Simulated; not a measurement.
# TlAsF6: a relaxation, part 2 of 2

The task: find the equilibrium cell of TlAsF6.

DFT PBE+D3(BJ), scalar-relativistic, plane waves, PAW. Earlier steps stand in the parts before.

## (4) Second relaxation

input.yaml reads:

```yaml
crystal:
  lattice:
    - [3.8097805097, 2.1995778028, 2.5750380434]
    - [-3.8097805097, 2.1995778028, 2.5750380434]
    - [0.0, -4.3991556056, 2.5750380434]
  atoms:
    - { symbol: Tl, position: [0.0, 0.0, 0.0] }
    - { symbol: As, position: [0.5, 0.5, 0.5] }
    - { symbol: F, position: [0.6942723837, 0.7839728547, 0.4222131164] }
    - { symbol: F, position: [0.7839728547, 0.4222131164, 0.6942723837] }
    - { symbol: F, position: [0.2160271453, 0.5777868836, 0.3057276163] }
    - { symbol: F, position: [0.4222131164, 0.6942723837, 0.7839728547] }
    - { symbol: F, position: [0.5777868836, 0.3057276163, 0.2160271453] }
    - { symbol: F, position: [0.3057276163, 0.2160271453, 0.5777868836] }
basis:
  ecutwfc: 420
kpoints:
  mp_grid: { grid: [6, 6, 6] }
hamiltonian:
  xc: pbe
  dispersion: d3bj
scf:
  occupations: { method: gaussian, width: 0.02 }
output:
  forces: true
  stress: true
  eigenvalues: true
  write_density: true
  write_potential: true
  elf: true
  volumetric_format: npy
relax:
  adjacent_minimum: "off"
  f_tol: 0.005
  max_steps: 80
  cell: { stress_tol: 0.05 }
```

Launch:

```
$ dft run input.yaml --threads 4 --pin off --max-ram 9216MiB --backend cpu --events-out ev --progress --plain --runs-dir out
```

The log of the run (excerpt; [...] marks lines left out):

```text
Warning: RAYON_NUM_THREADS=4 ignored (pool sized by the plan → 4); use --threads N
[...]
Pseudopotentials: kind: paw
Pseudopotential: Tl, paw, valence charge 13, recommended cutoff 420 eV (normal), Tl.paw
Pseudopotential: As, paw, valence charge 15, recommended cutoff 420 eV (normal), As.paw
Pseudopotential: F, paw, valence charge 7, recommended cutoff 420 eV (normal), F.paw
Functional definition: PBE
[...]
Crystal: 8 atoms, lattice volume = 129.472 Å³
Basis set: ecut = 420 eV, 2523 PW (Γ), exchange–correlation on 72×72×72 points (8 copies of the dense FFT grid, shifted against one another)
Bands: 43, of which v1, the nominal top of the filled ones, is band 35 counted from 1 (34 counted from 0)
Symmetry: 6 space group operations
Space group: R-3 (ITA 148), of the structure as read, at distance tolerance 5.1e-5 Å
k-points: 40 of 216
[...]
SCF iter   1: F=—  HF=-21151.957574 eV  |F-HF|=—  |Δ(HF+E_count)|=         —  Δρ=1.43e-3  dr2=1.61e-3  ethr=1.77e-3  ⟨swp⟩=5.8  Hψ=7152  notcnv=0  defer=2
[...]
WARN: dispersion: an atom stands within reach of a switch of its C6 between two reference coordination numbers of its element: through that C6 alone, e_disp changes by 0.025 eV or more while the distances to its neighbours run over a stretch of 0.05 Å that contains this geometry (sites [...]
       -0.000000       0.004512       0.000000
        0.000000      -0.000000       0.001151
  P = ⅓ Tr σ = 0.0034 GPa (0.034 kbar)
--- Band table (eV; the first three rows and the last of 40) ---
[...]
--- Relaxed structure (1 steps of the walk, 1 accepted, 1 SCFs on fresh bases) ---
  F+E_penalty+E_count = -21151.95797327 eV   max|allowed force component| = 4.152e-4 eV/Å   (the final SCF, on the basis selected at the relaxed cell)
  cell:  # Å, volume = 129.4715 Å³
    - [3.8097805096751585, 2.1995778028143422, 2.5750380434]
    - [-3.8097805096751585, 2.1995778028143422, 2.5750380434]
    - [0.0, -4.3991556056286845, 2.5750380434]
  atoms:
    - { symbol: Tl, position: [0.0, 0.0, 0.0] }
    - { symbol: As, position: [0.5, 0.5, 0.5] }
    - { symbol: F, position: [0.6942723837, 0.7839728547, 0.4222131163999998] }
    - { symbol: F, position: [0.7839728546999999, 0.4222131163999999, 0.6942723836999999] }
    - { symbol: F, position: [0.21602714530000003, 0.5777868836000001, 0.30572761630000006] }
    - { symbol: F, position: [0.42221311639999987, 0.6942723837, 0.7839728546999999] }
    - { symbol: F, position: [0.5777868836000001, 0.3057276163, 0.21602714530000006] }
    - { symbol: F, position: [0.30572761629999995, 0.21602714529999992, 0.5777868836] }
```

Run time: 7 s. Hardware: 4 threads of Arm Neoverse V2, shared host; peak memory 0.56 GiB.

Step by step:

| step | E - E(step 1) (eV/cell) | largest force component (eV/Å) | pressure (GPa) | volume (Å³) |
| --- | --- | --- | --- | --- |
| 1 | 0.0000 | 0.0004 | 0.00 | 129.47 |
| 2 | 0.0000 | 0.0004 | 0.00 | 129.47 |

Step 1 is the start. Step 2 repeats the geometry before it on a plane-wave basis chosen anew for that cell, so its energy need not be comparable with the rows above.

Lengths and angles in the start's conventional setting:

|  | before | after | change |
| --- | --- | --- | --- |
| a (Å) | 7.620 | 7.620 | 0.0 % |
| b (Å) | 7.620 | 7.620 | 0.0 % |
| c (Å) | 7.725 | 7.725 | 0.0 % |
| volume (Å³/atom) | 16.18 | 16.18 | 0.0 % |
| shortest distance (Å) | 1.767 | 1.767 | 0.0 % |
| space group (0.01 Å) | R-3 | R-3 | same |

The run keeps the 6 symmetry operations of the start, so it could not have lowered the symmetry.

The maps below are laid out on this run's own conventional cell (a, b, c = 7.620, 7.620, 7.725 Å).

Density in a lattice plane of the grid's cell (edges 7.62 and 7.73 Å, at 0.000 of the third edge), which holds Tl and As.

Ten even steps from ' ' (0.01 e/Å³) to '@' (34.50 e/Å³):
```
....                                          ..
                                                
                                                
                                                
                                                
                                                
        ....                                    
        ..                                      
--..                                          ..
@@==                                          ==
--..                                          ..
                                        ..      
                                      ....      
                                                
                                                
                                                
                                                
                                                
....                                          ..
::..                                          ..
```
Columns run along the first of these edges and rows up along the second, over one cell in 24 and 20 even steps from the bottom left corner. Atoms in the plane (fractional): Tl at (0.00, 0.00), As at (0.00, 0.50).

ELF in the same plane.

Ten even steps from ' ' (0.00) to '@' (0.83):
```
  ..==++--      ..::..                ..--++==..
++++++==::      ....                    --==++++
====--..                                ..::--==
..                    ..--====::                
    ..==****==..    ..==##%%##++..              
  ..==%%@@@@%%==    ..++%%%%##++..    ..::::    
..::**@@@@@@@@##..    --******--      ------....
====**%%@@@@@@##::    ..::::::..      ::--------
..--++**##%%##==..                      ..::==--
--..----......                      ......----..
..--==::..                      ..==##%%##**++--
==--------::      ..::::::..    ::##@@@@@@%%**==
......------      --******--    ..##@@@@@@@@**::
      ::::..    ..++##%%%%++..    ==%%@@@@%%==..
                ..++##%%##==..    ..==****==..  
..                ::====--..                    
====--::..                                ..--==
++++++==--                    ....      ::==++++
  ..==++--..                ..::..      --++==..
==  --++--..      ....      ....      ..--++--  
```
Columns run along the first of these edges and rows up along the second, over one cell in 24 and 20 even steps from the bottom left corner. Atoms in the plane (fractional): Tl at (0.00, 0.00), As at (0.00, 0.50).

Both are smooth fields of the valence electrons: close to the nuclei they are not physical.

The highest ELF values outside the cores: 0.85 beside F, off the lines to its neighbours, 0.6 Å from F.

## (5) Outcome

This closing draws on all 2 parts. Changes of volume or cell count from the first structure of part 1.

```
                   quantity                                                                       value
relaxed cell (conventional)  a = 7.620 Å, b = 7.620 Å, c = 7.725 Å, α = 90.00°, β = 90.00°, γ = 120.00°
       space group (0.01 Å)                                                               R-3 (No. 148)
                     volume                                                               16.18 Å³/atom
            gap on the mesh                                                                     4.77 eV
```

In words: The cell grew by 8.7 % in volume on relaxing. These runs have no spin-orbit coupling; with Tl it would split and shift bands. Near these geometries the D3 coefficients change with coordination, as the log warns; steps in energy, slope or pressure can stem from that.

The gaps are Kohn-Sham values of a semilocal functional, not quasiparticle or optical gaps. Such gaps usually fall short of the measured ones; spin-orbit coupling, left out here, narrows gaps with Tl, so the two errors partly cancel.
